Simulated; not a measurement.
# GaCS (quartet): SPW92, PBE, r2SCAN, PBE0, B3LYP, BHLYP over vertical spin and charge gaps and displaced geometries, cc-pVDZ

Aim: run GaCS (quartet) with these functionals over vertical spin and charge gaps and displaced geometries, and hold them against the top wave-function level at the same points.

The runs use an electronic-structure code, Gaussian basis; cc-pVDZ, all electrons in the functionals.

To be run: SPW92, PBE, r2SCAN, PBE0, B3LYP, BHLYP, at charge 0, quartet; charge 0, doublet; charge 0, sextet; charge 1, triplet; charge 1, quintet; displaced geometry v1; displaced geometry v2 (not every functional at every point).

23 further runs of the same task are left out: 7 for a known fault of the program, 6 that didn't finish, 10 set aside as unsound or not needed. Runs told in other sessions of the task aren't counted.

## Step 1: The system

The geometry is a PBE0/def2-TZVP stationary point (not a proven minimum). No spin-orbit coupling is included. The filled d shell of Ga may be among the frozen orbitals whatever the setting's name suggests.

3 atoms, charge 0, spin multiplicity 4.

Atoms are counted from 1 here; the program's logs count them from 0.

Bond lengths: C1–S2 1.726 Å, C1–Ga3 1.874 Å, S2–Ga3 2.403 Å. Angles: S2–C1–Ga3 83.7°, C1–S2–Ga3 50.8°, C1–Ga3–S2 45.5°.

Geometry (Å):

```csv
atom,x (Å),y (Å),z (Å)
C1,0.0000,-1.1607,0.5752
S2,0.0000,0.2461,1.5747
Ga3,0.0000,0.0868,-0.8233
```

No dispersion term is added. B3LYP takes the VWN-RPA correlation.

The geometry shown and the zero of energy belong to the point charge 0, quartet. The yardstick, UCCSDT(Q), and other wave-function levels (R restricted, U unrestricted, valence and pair active spaces) come from earlier runs.

## Step 2: SPW92, charge 0, quartet

Contents of in.yaml:

```yaml
crystal:
  periodic: [false, false, false]
  atoms:
    - {symbol: C, position_ang: [0.000000, -1.160693, 0.575194]}
    - {symbol: S, position_ang: [0.000000, 0.246092, 1.574708]}
    - {symbol: Ga, position_ang: [0.000000, 0.086769, -0.823279]}
basis:
  gaussian: {orbitals: cc-pVDZ}
magnetization: {spin_polarized: true, initial_magnetization: 3}
hamiltonian: {xc: {name: SPW92}}
```

The run is started by

```sh
$ dft run in.yaml --threads 1 --pin off --events-out ev --progress --plain --max-ram 2393MiB
```

What it wrote, cut to the lines that bear on the results:

```text
Functional definition: SPW92
  name "SPW92"
  cite "Dirac, Proc. Camb. Phil. Soc. 26, 376 (1930) doi:10.1017/S0305004100016108"
  cite "Slater, Phys. Rev. 81, 385 (1951) doi:10.1103/PhysRev.81.385"
  cite "Perdew & Wang, Phys. Rev. B 45, 13244 (1992) doi:10.1103/PhysRevB.45.13244"
[...]
651 factors; integrals over basis functions are off by at most 1.1e-3 eV
[...]
mean field -64115.84658169 eV, -2356.2139025955 hartree, gradient 1.1e-5 eV, S^2 3.756078; 5 other end points of the search recorded, 0 dependent functions left out
reference -64115.84660838 eV, -2356.2139035761 hartree; 28, 25 occupied and 31, 34 virtual orbitals, 651 factors
Total energy: -64115.84660838 eV, -2356.2139035761 hartree
```

Run time: 2.6 s. Hardware: 1 thread of AMD EPYC 7B13, shared host.

From the report: ⟨S²⟩ of the determinant 3.756 (pure quartet: 3.75).

## Step 3: SPW92, charge 0, sextet

Changes to in.yaml since step 2:

```diff
@@ -8,3 +8,3 @@
   gaussian: {orbitals: cc-pVDZ}
-magnetization: {spin_polarized: true, initial_magnetization: 3}
+magnetization: {spin_polarized: true, initial_magnetization: 5}
 hamiltonian: {xc: {name: SPW92}}
```

Launched as before.

What it wrote, cut to the lines that bear on the results:

```text
Functional definition: SPW92
  name "SPW92"
  cite "Dirac, Proc. Camb. Phil. Soc. 26, 376 (1930) doi:10.1017/S0305004100016108"
  cite "Slater, Phys. Rev. 81, 385 (1951) doi:10.1103/PhysRev.81.385"
  cite "Perdew & Wang, Phys. Rev. B 45, 13244 (1992) doi:10.1103/PhysRevB.45.13244"
[...]
651 factors; integrals over basis functions are off by at most 1.1e-3 eV
[...]
mean field -64110.84373653 eV, -2356.0300514269 hartree, gradient 1.1e-5 eV, S^2 8.754546; 12 other end points of the search recorded, 0 dependent functions left out
reference -64110.84376274 eV, -2356.0300523900 hartree; 29, 24 occupied and 30, 35 virtual orbitals, 651 factors
Total energy: -64110.84376274 eV, -2356.0300523900 hartree
```

Run time: 4.2 s. Hardware: 1 thread of AMD EPYC 7B13, shared host.

From the report: ⟨S²⟩ of the determinant 8.755 (pure sextet: 8.75).

From charge 0, quartet: +5.003 eV.

## Step 4: SPW92, displaced geometry v1

Contents of in.yaml:

```yaml
crystal:
  periodic: [false, false, false]
  atoms:
    - {symbol: C, position_ang: [-0.028642, -1.182593, 0.611278]}
    - {symbol: S, position_ang: [-0.029475, 0.208050, 1.599639]}
    - {symbol: Ga, position_ang: [0.018489, 0.108037, -0.840961]}
basis:
  gaussian: {orbitals: cc-pVDZ}
magnetization: {spin_polarized: true, initial_magnetization: 3}
hamiltonian: {xc: {name: SPW92}}
```

Same command.

What it wrote, cut to the lines that bear on the results:

```text
Functional definition: SPW92
  name "SPW92"
  cite "Dirac, Proc. Camb. Phil. Soc. 26, 376 (1930) doi:10.1017/S0305004100016108"
  cite "Slater, Phys. Rev. 81, 385 (1951) doi:10.1103/PhysRev.81.385"
  cite "Perdew & Wang, Phys. Rev. B 45, 13244 (1992) doi:10.1103/PhysRevB.45.13244"
[...]
651 factors; integrals over basis functions are off by at most 1.1e-3 eV
[...]
mean field -64115.81141787 eV, -2356.2126103490 hartree, gradient 6.5e-5 eV, S^2 3.756327; 8 other end points of the search recorded, 0 dependent functions left out
reference -64115.81144442 eV, -2356.2126113244 hartree; 28, 25 occupied and 31, 34 virtual orbitals, 651 factors
Total energy: -64115.81144442 eV, -2356.2126113244 hartree
```

It took 3.2 s on 1 thread of AMD EPYC 7B13, shared host.

From the report: ⟨S²⟩ of the determinant 3.756 (pure quartet: 3.75).

From charge 0, quartet: +0.035 eV.

## Step 5: PBE, charge 0, quartet

Contents of in.yaml:

```yaml
crystal:
  periodic: [false, false, false]
  atoms:
    - {symbol: C, position_ang: [0.000000, -1.160693, 0.575194]}
    - {symbol: S, position_ang: [0.000000, 0.246092, 1.574708]}
    - {symbol: Ga, position_ang: [0.000000, 0.086769, -0.823279]}
basis:
  gaussian: {orbitals: cc-pVDZ}
magnetization: {spin_polarized: true, initial_magnetization: 3}
hamiltonian: {xc: {name: PBE}}
output: {orbitals: {seedname: orbitals}}
```

Launched as before.

What it wrote, cut to the lines that bear on the results:

```text
Functional definition: PBE
  name "PBE"
  cite "Perdew, Burke & Ernzerhof, Phys. Rev. Lett. 77, 3865 (1996) doi:10.1103/PhysRevLett.77.3865"
  parent pbe
[...]
651 factors; integrals over basis functions are off by at most 1.1e-3 eV
[...]
mean field -64231.43026397 eV, -2360.4615245738 hartree, gradient 1.4e-5 eV, S^2 3.756801; 5 other end points of the search recorded, 0 dependent functions left out
reference -64231.43029431 eV, -2360.4615256886 hartree; 28, 25 occupied and 31, 34 virtual orbitals, 651 factors
Total energy: -64231.43029431 eV, -2360.4615256886 hartree
```

It took 5.5 s on 1 thread of AMD EPYC 7B13, shared host.

From the report: ⟨S²⟩ of the determinant 3.757 (pure quartet: 3.75).

## Step 6: PBE, charge 0, doublet

Changes to in.yaml since step 5:

```diff
@@ -8,3 +8,3 @@
   gaussian: {orbitals: cc-pVDZ}
-magnetization: {spin_polarized: true, initial_magnetization: 3}
+magnetization: {spin_polarized: true, initial_magnetization: 1}
 hamiltonian: {xc: {name: PBE}}
```

Same command.

What it wrote, cut to the lines that bear on the results:

```text
Functional definition: PBE
  name "PBE"
  cite "Perdew, Burke & Ernzerhof, Phys. Rev. Lett. 77, 3865 (1996) doi:10.1103/PhysRevLett.77.3865"
  parent pbe
[...]
651 factors; integrals over basis functions are off by at most 1.1e-3 eV
[...]
mean field -64232.83852522 eV, -2360.5132772201 hartree, gradient 1.8e-5 eV, S^2 0.755260; 10 other end points of the search recorded, 0 dependent functions left out
reference -64232.83855388 eV, -2360.5132782734 hartree; 27, 26 occupied and 32, 33 virtual orbitals, 651 factors
Total energy: -64232.83855388 eV, -2360.5132782734 hartree
```

Run time: 8 s. Hardware: 1 thread of AMD EPYC 7B13, shared host.

From the report: ⟨S²⟩ of the determinant 0.755 (pure doublet: 0.75).

From charge 0, quartet: -1.408 eV.

## Step 7: PBE, charge 0, sextet

Changes to in.yaml since step 6:

```diff
@@ -8,3 +8,3 @@
   gaussian: {orbitals: cc-pVDZ}
-magnetization: {spin_polarized: true, initial_magnetization: 1}
+magnetization: {spin_polarized: true, initial_magnetization: 5}
 hamiltonian: {xc: {name: PBE}}
```

Launched as before.

What it wrote, cut to the lines that bear on the results:

```text
Functional definition: PBE
  name "PBE"
  cite "Perdew, Burke & Ernzerhof, Phys. Rev. Lett. 77, 3865 (1996) doi:10.1103/PhysRevLett.77.3865"
  parent pbe
[...]
651 factors; integrals over basis functions are off by at most 1.1e-3 eV
[...]
mean field -64226.61751330 eV, -2360.2846592487 hartree, gradient 7.4e-7 eV, S^2 8.755700; 13 other end points of the search recorded, 0 dependent functions left out
reference -64226.61754617 eV, -2360.2846604568 hartree; 29, 24 occupied and 30, 35 virtual orbitals, 651 factors
Total energy: -64226.61754617 eV, -2360.2846604568 hartree
```

Run time: 8.5 s. Hardware: 1 thread of AMD EPYC 7B13, shared host.

From the report: ⟨S²⟩ of the determinant 8.756 (pure sextet: 8.75).

From charge 0, quartet: +4.813 eV.

## Step 8: PBE, charge 1, triplet

Changes to in.yaml since step 7:

```diff
@@ -8,3 +8,4 @@
   gaussian: {orbitals: cc-pVDZ}
-magnetization: {spin_polarized: true, initial_magnetization: 5}
+total_charge: 1
+magnetization: {spin_polarized: true, initial_magnetization: 2}
 hamiltonian: {xc: {name: PBE}}
```

Launched as before.

What it wrote, cut to the lines that bear on the results:

```text
Functional definition: PBE
  name "PBE"
  cite "Perdew, Burke & Ernzerhof, Phys. Rev. Lett. 77, 3865 (1996) doi:10.1103/PhysRevLett.77.3865"
  parent pbe
[...]
651 factors; integrals over basis functions are off by at most 1.1e-3 eV
[...]
mean field -64224.06305297 eV, -2360.1907845631 hartree, gradient 1.7e-5 eV, S^2 2.006482; 3 other end points of the search recorded, 0 dependent functions left out
reference -64224.06308554 eV, -2360.1907857601 hartree; 27, 25 occupied and 32, 34 virtual orbitals, 651 factors
Total energy: -64224.06308554 eV, -2360.1907857601 hartree
```

Wall time 4.4 s (1 thread of AMD EPYC 7B13, shared host).

From the report: ⟨S²⟩ of the determinant 2.006 (pure triplet: 2.00).

From charge 0, quartet: +7.367 eV.

## Step 9: PBE, charge 1, quintet

Changes to in.yaml since step 8:

```diff
@@ -9,3 +9,3 @@
 total_charge: 1
-magnetization: {spin_polarized: true, initial_magnetization: 2}
+magnetization: {spin_polarized: true, initial_magnetization: 4}
 hamiltonian: {xc: {name: PBE}}
```

The command is unchanged.

What it wrote, cut to the lines that bear on the results:

```text
Functional definition: PBE
  name "PBE"
  cite "Perdew, Burke & Ernzerhof, Phys. Rev. Lett. 77, 3865 (1996) doi:10.1103/PhysRevLett.77.3865"
  parent pbe
[...]
651 factors; integrals over basis functions are off by at most 1.1e-3 eV
[...]
mean field -64221.23478455 eV, -2360.0868476159 hartree, gradient 8.5e-6 eV, S^2 6.008965; 4 other end points of the search recorded, 0 dependent functions left out
reference -64221.23481827 eV, -2360.0868488550 hartree; 28, 24 occupied and 31, 35 virtual orbitals, 651 factors
Total energy: -64221.23481827 eV, -2360.0868488550 hartree
```

Wall time 3.6 s (1 thread of AMD EPYC 7B13, shared host).

From the report: ⟨S²⟩ of the determinant 6.009 (pure quintet: 6.00).

From charge 0, quartet: +10.195 eV.

## Step 10: PBE, displaced geometry v1

Contents of in.yaml:

```yaml
crystal:
  periodic: [false, false, false]
  atoms:
    - {symbol: C, position_ang: [-0.028642, -1.182593, 0.611278]}
    - {symbol: S, position_ang: [-0.029475, 0.208050, 1.599639]}
    - {symbol: Ga, position_ang: [0.018489, 0.108037, -0.840961]}
basis:
  gaussian: {orbitals: cc-pVDZ}
magnetization: {spin_polarized: true, initial_magnetization: 3}
hamiltonian: {xc: {name: PBE}}
output: {orbitals: {seedname: orbitals}}
```

The command is unchanged.

What it wrote, cut to the lines that bear on the results:

```text
Functional definition: PBE
  name "PBE"
  cite "Perdew, Burke & Ernzerhof, Phys. Rev. Lett. 77, 3865 (1996) doi:10.1103/PhysRevLett.77.3865"
  parent pbe
[...]
651 factors; integrals over basis functions are off by at most 1.1e-3 eV
[...]
mean field -64231.41885317 eV, -2360.4611052346 hartree, gradient 6.6e-5 eV, S^2 3.756817; 8 other end points of the search recorded, 0 dependent functions left out
reference -64231.41888358 eV, -2360.4611063520 hartree; 28, 25 occupied and 31, 34 virtual orbitals, 651 factors
Total energy: -64231.41888358 eV, -2360.4611063520 hartree
```

Wall time 7 s (1 thread of AMD EPYC 7B13, shared host).

From the report: ⟨S²⟩ of the determinant 3.757 (pure quartet: 3.75).

From charge 0, quartet: +0.011 eV.

## Step 11: PBE, displaced geometry v2

Contents of in.yaml:

```yaml
crystal:
  periodic: [false, false, false]
  atoms:
    - {symbol: C, position_ang: [0.100528, -1.148317, 0.569836]}
    - {symbol: S, position_ang: [-0.064346, 0.266841, 1.580943]}
    - {symbol: Ga, position_ang: [0.012275, 0.075095, -0.825224]}
basis:
  gaussian: {orbitals: cc-pVDZ}
magnetization: {spin_polarized: true, initial_magnetization: 3}
hamiltonian: {xc: {name: PBE}}
output: {orbitals: {seedname: orbitals}}
```

Same command.

What it wrote, cut to the lines that bear on the results:

```text
Functional definition: PBE
  name "PBE"
  cite "Perdew, Burke & Ernzerhof, Phys. Rev. Lett. 77, 3865 (1996) doi:10.1103/PhysRevLett.77.3865"
  parent pbe
[...]
651 factors; integrals over basis functions are off by at most 1.2e-3 eV
[...]
mean field -64231.43677235 eV, -2360.4617637523 hartree, gradient 1.1e-5 eV, S^2 3.756994; 5 other end points of the search recorded, 0 dependent functions left out
reference -64231.43680266 eV, -2360.4617648661 hartree; 28, 25 occupied and 31, 34 virtual orbitals, 651 factors
Total energy: -64231.43680266 eV, -2360.4617648661 hartree
```

Run time: 6 s. Hardware: 1 thread of AMD EPYC 7B13, shared host.

From the report: ⟨S²⟩ of the determinant 3.757 (pure quartet: 3.75).

From charge 0, quartet: -0.007 eV.

## Step 12: r2SCAN, charge 0, quartet

Contents of in.yaml:

```yaml
crystal:
  periodic: [false, false, false]
  atoms:
    - {symbol: C, position_ang: [0.000000, -1.160693, 0.575194]}
    - {symbol: S, position_ang: [0.000000, 0.246092, 1.574708]}
    - {symbol: Ga, position_ang: [0.000000, 0.086769, -0.823279]}
basis:
  gaussian: {orbitals: cc-pVDZ}
magnetization: {spin_polarized: true, initial_magnetization: 3}
hamiltonian: {xc: {name: r2SCAN}}
output: {forces: true}
```

Same command.

What it wrote:

```text
Functional definition: r2SCAN
  name "r2SCAN"
  cite "Furness, Kaplan, Ning, Perdew & Sun, J. Phys. Chem. Lett. 11, 8208 (2020) doi:10.1021/acs.jpclett.0c02405"
  cite "Furness, Kaplan, Ning, Perdew & Sun, J. Phys. Chem. Lett. 11, 9248 (2020) doi:10.1021/acs.jpclett.0c03077"
  parent r2scan
  parameter k0 = 0.174
  parameter k1 = 0.065
  parameter a1 = 4.9479
  exchange = r2scan_x(k0 = k0, k1 = k1, a1 = a1)
  correlation = r2scan_c
651 factors; integrals over basis functions are off by at most 1.1e-3 eV
mean field evaluation 1: about -64235.1560 eV, gradient 3.8e1 eV
mean field evaluation 2: about -64173.4407 eV, gradient 7.7e1 eV
mean field evaluation 4: about -64243.4193 eV, gradient 5.2e0 eV
mean field evaluation 8: about -64243.6349 eV, gradient 1.1e-1 eV
mean field evaluation 16: about -64243.6297 eV, gradient 1.0e-3 eV
mean field evaluation 32: about -64242.4621 eV, gradient 5.8e0 eV
mean field -64243.62965872 eV, -2360.9098440618 hartree, gradient 3.7e-5 eV, S^2 3.765878; 3 other end points of the search recorded, 0 dependent functions left out
the calculation of the forces begins
reference -64243.62967012 eV, -2360.9098444807 hartree; 28, 25 occupied and 31, 34 virtual orbitals, 651 factors
Total energy: -64243.62967012 eV, -2360.9098444807 hartree
Atom 0 at     0.000000    -1.160693     0.575194 Å, force    -0.000000    -0.466117    -0.343477 eV/Å
Atom 1 at     0.000000     0.246092     1.574708 Å, force     0.000000     0.492113     0.626106 eV/Å
Atom 2 at     0.000000     0.086769    -0.823279 Å, force    -0.000000    -0.025996    -0.282629 eV/Å
Dipole moment:    -0.000000     0.307567    -0.543150 e Å
```

It took 7.5 s on 1 thread of AMD EPYC 7B13, shared host.

From the report: ⟨S²⟩ of the determinant 3.766 (pure quartet: 3.75).

## Step 13: r2SCAN, charge 0, doublet

Changes to in.yaml since step 12:

```diff
@@ -8,4 +8,3 @@
   gaussian: {orbitals: cc-pVDZ}
-magnetization: {spin_polarized: true, initial_magnetization: 3}
+magnetization: {spin_polarized: true, initial_magnetization: 1}
 hamiltonian: {xc: {name: r2SCAN}}
-output: {forces: true}
```

Same command.

What it wrote, cut to the lines that bear on the results:

```text
Functional definition: r2SCAN
  name "r2SCAN"
  cite "Furness, Kaplan, Ning, Perdew & Sun, J. Phys. Chem. Lett. 11, 8208 (2020) doi:10.1021/acs.jpclett.0c02405"
  cite "Furness, Kaplan, Ning, Perdew & Sun, J. Phys. Chem. Lett. 11, 9248 (2020) doi:10.1021/acs.jpclett.0c03077"
  parent r2scan
[...]
651 factors; integrals over basis functions are off by at most 1.1e-3 eV
[...]
mean field -64244.86089780 eV, -2360.9550912632 hartree, gradient 2.1e-5 eV, S^2 0.759610; 9 other end points of the search recorded, 0 dependent functions left out
reference -64244.86090803 eV, -2360.9550916395 hartree; 27, 26 occupied and 32, 33 virtual orbitals, 651 factors
Total energy: -64244.86090803 eV, -2360.9550916395 hartree
```

Wall time 19 s (1 thread of AMD EPYC 7B13, shared host).

From the report: ⟨S²⟩ of the determinant 0.760 (pure doublet: 0.75).

From charge 0, quartet: -1.231 eV.

## Step 14: r2SCAN, charge 0, sextet

Changes to in.yaml since step 13:

```diff
@@ -8,3 +8,4 @@
   gaussian: {orbitals: cc-pVDZ}
-magnetization: {spin_polarized: true, initial_magnetization: 1}
+magnetization: {spin_polarized: true, initial_magnetization: 5}
 hamiltonian: {xc: {name: r2SCAN}}
+output: {forces: true}
```

Launched as before.

What it wrote:

```text
Functional definition: r2SCAN
  name "r2SCAN"
  cite "Furness, Kaplan, Ning, Perdew & Sun, J. Phys. Chem. Lett. 11, 8208 (2020) doi:10.1021/acs.jpclett.0c02405"
  cite "Furness, Kaplan, Ning, Perdew & Sun, J. Phys. Chem. Lett. 11, 9248 (2020) doi:10.1021/acs.jpclett.0c03077"
  parent r2scan
  parameter k0 = 0.174
  parameter k1 = 0.065
  parameter a1 = 4.9479
  exchange = r2scan_x(k0 = k0, k1 = k1, a1 = a1)
  correlation = r2scan_c
651 factors; integrals over basis functions are off by at most 1.1e-3 eV
mean field evaluation 1: about -64233.9033 eV, gradient 2.8e1 eV
mean field evaluation 2: about -64203.5761 eV, gradient 6.5e1 eV
mean field evaluation 4: about -64239.0501 eV, gradient 3.9e0 eV
mean field evaluation 8: about -64239.1531 eV, gradient 8.5e-2 eV
mean field evaluation 16: about -64239.1494 eV, gradient 2.8e-5 eV
mean field evaluation 32: about -64238.8745 eV, gradient 7.2e-6 eV
mean field evaluation 64: about -64239.0541 eV, gradient 2.3e0 eV
mean field -64239.14944143 eV, -2360.7451991131 hartree, gradient 3.7e-6 eV, S^2 8.762718; 11 other end points of the search recorded, 0 dependent functions left out
the calculation of the forces begins
reference -64239.14945326 eV, -2360.7451995479 hartree; 29, 24 occupied and 30, 35 virtual orbitals, 651 factors
Total energy: -64239.14945326 eV, -2360.7451995479 hartree
Atom 0 at     0.000000    -1.160693     0.575194 Å, force     0.000000    -2.319602     3.339649 eV/Å
Atom 1 at     0.000000     0.246092     1.574708 Å, force    -0.000000    -0.390836    -0.094374 eV/Å
Atom 2 at     0.000000     0.086769    -0.823279 Å, force     0.000000     2.710438    -3.245275 eV/Å
Dipole moment:    -0.000000    -0.069066     0.107971 e Å
```

It took 21 s on 1 thread of AMD EPYC 7B13, shared host.

From the report: ⟨S²⟩ of the determinant 8.763 (pure sextet: 8.75).

From charge 0, quartet: +4.480 eV.

## Step 15: r2SCAN, charge 1, triplet

Changes to in.yaml since step 14:

```diff
@@ -8,4 +8,4 @@
   gaussian: {orbitals: cc-pVDZ}
-magnetization: {spin_polarized: true, initial_magnetization: 5}
+total_charge: 1
+magnetization: {spin_polarized: true, initial_magnetization: 2}
 hamiltonian: {xc: {name: r2SCAN}}
-output: {forces: true}
```

Same command.

What it wrote, cut to the lines that bear on the results:

```text
Functional definition: r2SCAN
  name "r2SCAN"
  cite "Furness, Kaplan, Ning, Perdew & Sun, J. Phys. Chem. Lett. 11, 8208 (2020) doi:10.1021/acs.jpclett.0c02405"
  cite "Furness, Kaplan, Ning, Perdew & Sun, J. Phys. Chem. Lett. 11, 9248 (2020) doi:10.1021/acs.jpclett.0c03077"
  parent r2scan
[...]
651 factors; integrals over basis functions are off by at most 1.1e-3 eV
[...]
mean field -64236.11312287 eV, -2360.6336164641 hartree, gradient 1.3e-5 eV, S^2 2.011477; 3 other end points of the search recorded, 0 dependent functions left out
reference -64236.11313442 eV, -2360.6336168884 hartree; 27, 25 occupied and 32, 34 virtual orbitals, 651 factors
Total energy: -64236.11313442 eV, -2360.6336168884 hartree
```

It took 10 s on 1 thread of AMD EPYC 7B13, shared host.

From the report: ⟨S²⟩ of the determinant 2.011 (pure triplet: 2.00).

From charge 0, quartet: +7.517 eV.

(Continued in part 2 of 3.)
